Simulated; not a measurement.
# FH₅O₃Si₂: single points with varied inputs, part 2 of 2

Gaussian basis; the settings change from run to run.

## Step 7: PBE0-DH/def2-mTZVP

File in.yaml:

```yaml
crystal:
  periodic: [false, false, false]
  atoms:
    - {symbol: O, position_ang: [-0.061734, -0.240347, 2.278161]}
    - {symbol: Si, position_ang: [-0.032579, -0.801166, 0.755342]}
    - {symbol: O, position_ang: [-1.553954, -1.045396, 0.260168]}
    - {symbol: F, position_ang: [0.804821, -2.150192, 0.745680]}
    - {symbol: O, position_ang: [0.678304, 0.194842, -0.284222]}
    - {symbol: Si, position_ang: [0.454418, 1.197438, -1.564136]}
    - {symbol: H, position_ang: [0.746326, -0.268734, 2.791491]}
    - {symbol: H, position_ang: [-2.173631, -1.443895, 0.871919]}
    - {symbol: H, position_ang: [1.744554, 1.879700, -1.825638]}
    - {symbol: H, position_ang: [-0.589744, 2.204430, -1.249684]}
    - {symbol: H, position_ang: [0.048719, 0.416221, -2.758582]}
basis:
  gaussian: {orbitals: def2-mTZVP}
hamiltonian: {xc: {name: PBE0-DH}}
output: {forces: true}
```

Run with:

```bash
> dft run in.yaml --threads 4 --pin off --events-out ev --progress --plain --max-ram 10444MiB
```

The program printed, shortened:

```text
Functional definition: PBE0-DH
  name "PBE0-DH"
  cite "Brémond & Adamo, J. Chem. Phys. 135, 024106 (2011) doi:10.1063/1.3604569"
  cite "Perdew, Burke & Ernzerhof, Phys. Rev. Lett. 77, 3865 (1996) doi:10.1103/PhysRevLett.77.3865"
[...]
1323 factors; integrals over basis functions are off by at most 9.9e-4 eV
[...]
mean field -24683.50897354 eV, -907.1022236943 hartree, gradient 4.5e-6 eV, S^2 0.000000; 0 other end points of the search recorded, 0 dependent functions left out
14 core orbitals not correlated: weight in the atoms' cores, before any rotation towards them, 1.000 or more for the frozen orbitals, at most 0.000 for the correlated occupied ones
reference -24683.50899607 eV, -907.1022245223 hartree; 19, 19 occupied and 117, 117 virtual orbitals, 1323 factors
second order -31.86173490 eV of doubles, -0.00000000 eV of singles
[...]
Atom 1 at    -0.032579    -0.801166     0.755342 Å, force     0.002521     0.078725    -0.029999 eV/Å
Atom 2 at    -1.553954    -1.045396     0.260168 Å, force    -0.079880    -0.034501    -0.013280 eV/Å
Atom 3 at     0.804821    -2.150192     0.745680 Å, force     0.046127    -0.063140     0.006261 eV/Å
Atom 4 at     0.678304     0.194842    -0.284222 Å, force     0.047201    -0.036627     0.039211 eV/Å
Atom 5 at     0.454418     1.197438    -1.564136 Å, force    -0.016082     0.094769    -0.131263 eV/Å
Atom 6 at     0.746326    -0.268734     2.791491 Å, force    -0.014641    -0.010907    -0.008251 eV/Å
Atom 7 at    -2.173631    -1.443895     0.871919 Å, force     0.006282     0.011784    -0.006249 eV/Å
Atom 8 at     1.744554     1.879700    -1.825638 Å, force    -0.086896    -0.043945     0.016777 eV/Å
Atom 9 at    -0.589744     2.204430    -1.249684 Å, force     0.060866    -0.058041    -0.022099 eV/Å
Atom 10 at     0.048719     0.416221    -2.758582 Å, force     0.022069     0.051595     0.070197 eV/Å
Dipole moment:    -0.049641     0.098728     0.238896 e Å
```

Wall time 8.5 s (4 threads of Arm Neoverse V1, shared host); peak memory 0.53 GiB.

Largest force 0.163 eV/Å, dipole 1.26 D.

## Step 8: CAM-B3LYP/def2-TZVP

Set apart from the defaults: atoms shaken by 0.15 Å, finite nuclei.

File in.yaml:

```yaml
crystal:
  periodic: [false, false, false]
  atoms:
    - {symbol: O, position_ang: [0.057174, -0.120952, 2.268680]}
    - {symbol: Si, position_ang: [-0.091965, -0.726549, 0.509781]}
    - {symbol: O, position_ang: [-1.503629, -1.014345, 0.198587]}
    - {symbol: F, position_ang: [0.916152, -2.286859, 0.780262]}
    - {symbol: O, position_ang: [0.772777, 0.156874, -0.022180]}
    - {symbol: Si, position_ang: [0.688977, 1.193885, -1.685548]}
    - {symbol: H, position_ang: [0.851835, -0.038595, 2.897886]}
    - {symbol: H, position_ang: [-2.326453, -1.296756, 0.955147]}
    - {symbol: H, position_ang: [1.830655, 2.030028, -1.774332]}
    - {symbol: H, position_ang: [-0.683424, 2.119583, -1.188141]}
    - {symbol: H, position_ang: [0.229865, 0.223167, -2.756681]}
basis:
  gaussian: {orbitals: def2-TZVP, nuclear_model: gaussian}
hamiltonian: {xc: {name: CAM-B3LYP}}
```

The command is unchanged.

The program printed, shortened:

```text
Functional definition: CAM-B3LYP
  name "CAM-B3LYP"
  cite "Yanai, Tew & Handy, Chem. Phys. Lett. 393, 51 (2004) doi:10.1016/j.cplett.2004.06.011"
  cite "Iikura, Tsuneda, Yanai & Hirao, J. Chem. Phys. 115, 3540 (2001) doi:10.1063/1.1383587"
  cite "Becke, Phys. Rev. A 38, 3098 (1988) doi:10.1103/PhysRevA.38.3098"
  cite "Lee, Yang & Parr, Phys. Rev. B 37, 785 (1988) doi:10.1103/PhysRevB.37.785"
  cite "Vosko, Wilk & Nusair, Can. J. Phys. 58, 1200 (1980) doi:10.1139/p80-159"
[...]
  # Exact exchange under (alpha + beta erf(omega r))/r, Becke's under what is left of 1/r.
[...]
1351 factors; their error is unknown
348 factors; integrals over basis functions are off by at most 2.1e-5 eV
[...]
mean field -24697.88281726 eV, -907.6304527079 hartree, gradient 6.6e-5 eV, S^2 0.000000; 0 other end points of the search recorded, 0 dependent functions left out
reference -24697.88296374 eV, -907.6304580911 hartree; 33, 33 occupied and 195, 195 virtual orbitals, 1351 factors
Total energy: -24697.88296374 eV, -907.6304580911 hartree
```

It took 3.4 s on 4 threads of Arm Neoverse V1, shared host; peak memory 0.55 GiB.

## Step 9: PBE/cc-pVTZ

Options: atoms shaken by 0.03 Å, D3(BJ) with three-body dispersion.

File in.yaml:

```yaml
crystal:
  periodic: [false, false, false]
  atoms:
    - {symbol: O, position_ang: [-0.091277, -0.193148, 2.276153]}
    - {symbol: Si, position_ang: [0.020750, -0.816444, 0.821465]}
    - {symbol: O, position_ang: [-1.618638, -1.080097, 0.229906]}
    - {symbol: F, position_ang: [0.796294, -2.221217, 0.737880]}
    - {symbol: O, position_ang: [0.725638, 0.195339, -0.326105]}
    - {symbol: Si, position_ang: [0.538508, 1.237768, -1.540179]}
    - {symbol: H, position_ang: [0.787687, -0.295493, 2.766553]}
    - {symbol: H, position_ang: [-2.162746, -1.419983, 0.886593]}
    - {symbol: H, position_ang: [1.759067, 1.836662, -1.823820]}
    - {symbol: H, position_ang: [-0.645212, 2.170008, -1.278841]}
    - {symbol: H, position_ang: [0.075556, 0.388088, -2.746805]}
basis:
  gaussian: {orbitals: cc-pVTZ}
hamiltonian: {xc: {name: PBE}, dispersion: d3bjatm}
```

Launched as before.

The program printed:

```text
Functional definition: PBE
  name "PBE"
  cite "Perdew, Burke & Ernzerhof, Phys. Rev. Lett. 77, 3865 (1996) doi:10.1103/PhysRevLett.77.3865"
  parent pbe
  parameter kappa = 0.804
  parameter beta = 0.06672455060314922
  exchange = pbe_x(kappa = kappa, mu = beta*pi^2/3)
  correlation = pbe_c(beta = beta)
1497 factors; their error is unknown
mean field evaluation 1: about -24671.2895 eV, gradient 1.0e2 eV
mean field evaluation 2: about -24614.0617 eV, gradient 2.0e2 eV
mean field evaluation 4: about -24687.2430 eV, gradient 1.9e1 eV
mean field evaluation 8: about -24687.7391 eV, gradient 5.0e-2 eV
mean field evaluation 16: about -24687.6702 eV, gradient 7.9e-5 eV
mean field -24687.67015852 eV, -907.2551444218 hartree, gradient 7.9e-5 eV, S^2 0.000000; 0 other end points of the search recorded, 0 dependent functions left out
reference -24687.67020474 eV, -907.2551461204 hartree; 33, 33 occupied and 225, 225 virtual orbitals, 1497 factors
Total energy: -24687.89230954 eV, -907.2633083210 hartree
```

Run time: 2.3 s. Hardware: 4 threads of Arm Neoverse V1, shared host.

## Step 10: wB97X-V/def2-mTZVPP

Set apart from the defaults: atoms shaken by 0.03 Å, the search for lower states set to off.

File in.yaml:

```yaml
crystal:
  periodic: [false, false, false]
  atoms:
    - {symbol: O, position_ang: [-0.048169, -0.228401, 2.305137]}
    - {symbol: Si, position_ang: [-0.017308, -0.793183, 0.730971]}
    - {symbol: O, position_ang: [-1.616028, -1.040088, 0.236629]}
    - {symbol: F, position_ang: [0.751268, -2.158878, 0.727911]}
    - {symbol: O, position_ang: [0.689790, 0.205751, -0.315734]}
    - {symbol: Si, position_ang: [0.453403, 1.155742, -1.602889]}
    - {symbol: H, position_ang: [0.719814, -0.312832, 2.810278]}
    - {symbol: H, position_ang: [-2.132887, -1.426379, 0.849901]}
    - {symbol: H, position_ang: [1.778041, 1.890139, -1.825915]}
    - {symbol: H, position_ang: [-0.625764, 2.187818, -1.242090]}
    - {symbol: H, position_ang: [0.041736, 0.425059, -2.755795]}
basis:
  gaussian: {orbitals: def2-mTZVPP}
hamiltonian: {xc: {name: wB97X-V}}
scf: {lower_state_search: off}
output: {forces: true}
```

The command is unchanged.

The program printed, shortened:

```text
Functional definition: wB97X-V
  name "wB97X-V"
  cite "Mardirossian & Head-Gordon, Phys. Chem. Chem. Phys. 16, 9904 (2014) doi:10.1039/C3CP54374A"
  cite "Becke, J. Chem. Phys. 107, 8554 (1997) doi:10.1063/1.475007"
  cite "Vydrov & Van Voorhis, J. Chem. Phys. 133, 244103 (2010) doi:10.1063/1.3521275"
[...]
      + integral(e_c_pw_opposite_spin*poly(b97_u_opposite, cos0, cos1)) + vv10(b, c)
[...]
1383 factors; their error is unknown
490 factors; integrals over basis functions are off by at most 3.4e-6 eV
[...]
mean field -24699.94418325 eV, -907.7062065108 hartree, gradient 1.7e-6 eV, S^2 0.000000; 0 other end points of the search recorded, 0 dependent functions left out
[...]
reference -24699.94418113 eV, -907.7062064331 hartree; 33, 33 occupied and 142, 142 virtual orbitals, 1383 factors
Total energy: -24699.94418113 eV, -907.7062064331 hartree
[...]
Atom 2 at    -1.616028    -1.040088     0.236629 Å, force     4.602395     2.446448    -2.759140 eV/Å
Atom 3 at     0.751268    -2.158878     0.727911 Å, force     0.611866    -0.834147    -0.034931 eV/Å
Atom 4 at     0.689790     0.205751    -0.315734 Å, force     0.124786    -1.005786     1.032604 eV/Å
Atom 5 at     0.453403     1.155742    -1.602889 Å, force     0.191630     2.574113     0.304447 eV/Å
Atom 6 at     0.719814    -0.312832     2.810278 Å, force     1.933332    -0.213818     1.279856 eV/Å
Atom 7 at    -2.132887    -1.426379     0.849901 Å, force    -2.992843    -2.113254     3.306673 eV/Å
Atom 8 at     1.778041     1.890139    -1.825915 Å, force    -0.741102    -0.432410    -0.033651 eV/Å
Atom 9 at    -0.625764     2.187818    -1.242090 Å, force     0.600306    -0.562728    -0.297245 eV/Å
Atom 10 at     0.041736     0.425059    -2.755795 Å, force    -0.234511    -0.651952    -0.892683 eV/Å
Dipole moment:     0.075037     0.016793     0.164836 e Å
Checks for a lower state left out: stability, starts, cluster_reference, orbital_swaps, neighbouring_geometries, increment
```

It took 6.5 s on 4 threads of Arm Neoverse V1, shared host; peak memory 0.56 GiB.

Largest force 5.897 eV/Å, dipole 0.87 D.

## Step 11: The runs in one table

```csv
level,charge,multiplicity,geometry,functions,energy (eV),time
LC-wPBE/cc-pVTZ,1,2,shaken,258,-24682.453,22 s
LC-wPBE/6-31++G**,0,1,shaken,152,-24687.969,2.9 s
B97/def2-TZVP,0,1,relaxed,228,-24701.289,4.5 s
PBE0-DH/6-31G,1,2,relaxed,72,-24662.693,17 s
RPBE/def2-TZVPD,0,1,shaken,291,-24702.663,3.2 s
PBE0-DH/def2-mTZVP,0,1,relaxed,150,-24687.492,8.5 s
CAM-B3LYP/def2-TZVP,0,1,shaken,228,-24697.883,3.4 s
PBE/cc-pVTZ,0,1,shaken,258,-24687.892,2.3 s
wB97X-V/def2-mTZVPP,0,1,shaken,175,-24699.944,6.5 s
```

## Step 12: Outcome

This closing draws on all 2 parts.

```
                                         quantity                  value
                                             runs                      9
                                         quickest     PBE/cc-pVTZ, 2.3 s
                                          slowest  LC-wPBE/cc-pVTZ, 22 s
spread of total energies, same state and geometry                13.8 eV
                  dipole, same state and geometry         1.26 to 1.30 D
```

In words: Run time spans a factor of 10, from PBE/cc-pVTZ to LC-wPBE/cc-pVTZ. The jobs differ in tasks and options as well as level. Total energies at one charge and spin differ by 14 eV between levels, so only differences within one level mean anything. At the PBE0-D4/def2-TZVP geometry and in the same state, runs without warnings or point charges leave forces up to 0.32 eV/Å (B97/def2-TZVP), against 9.4 eV/Å where the atoms were moved.
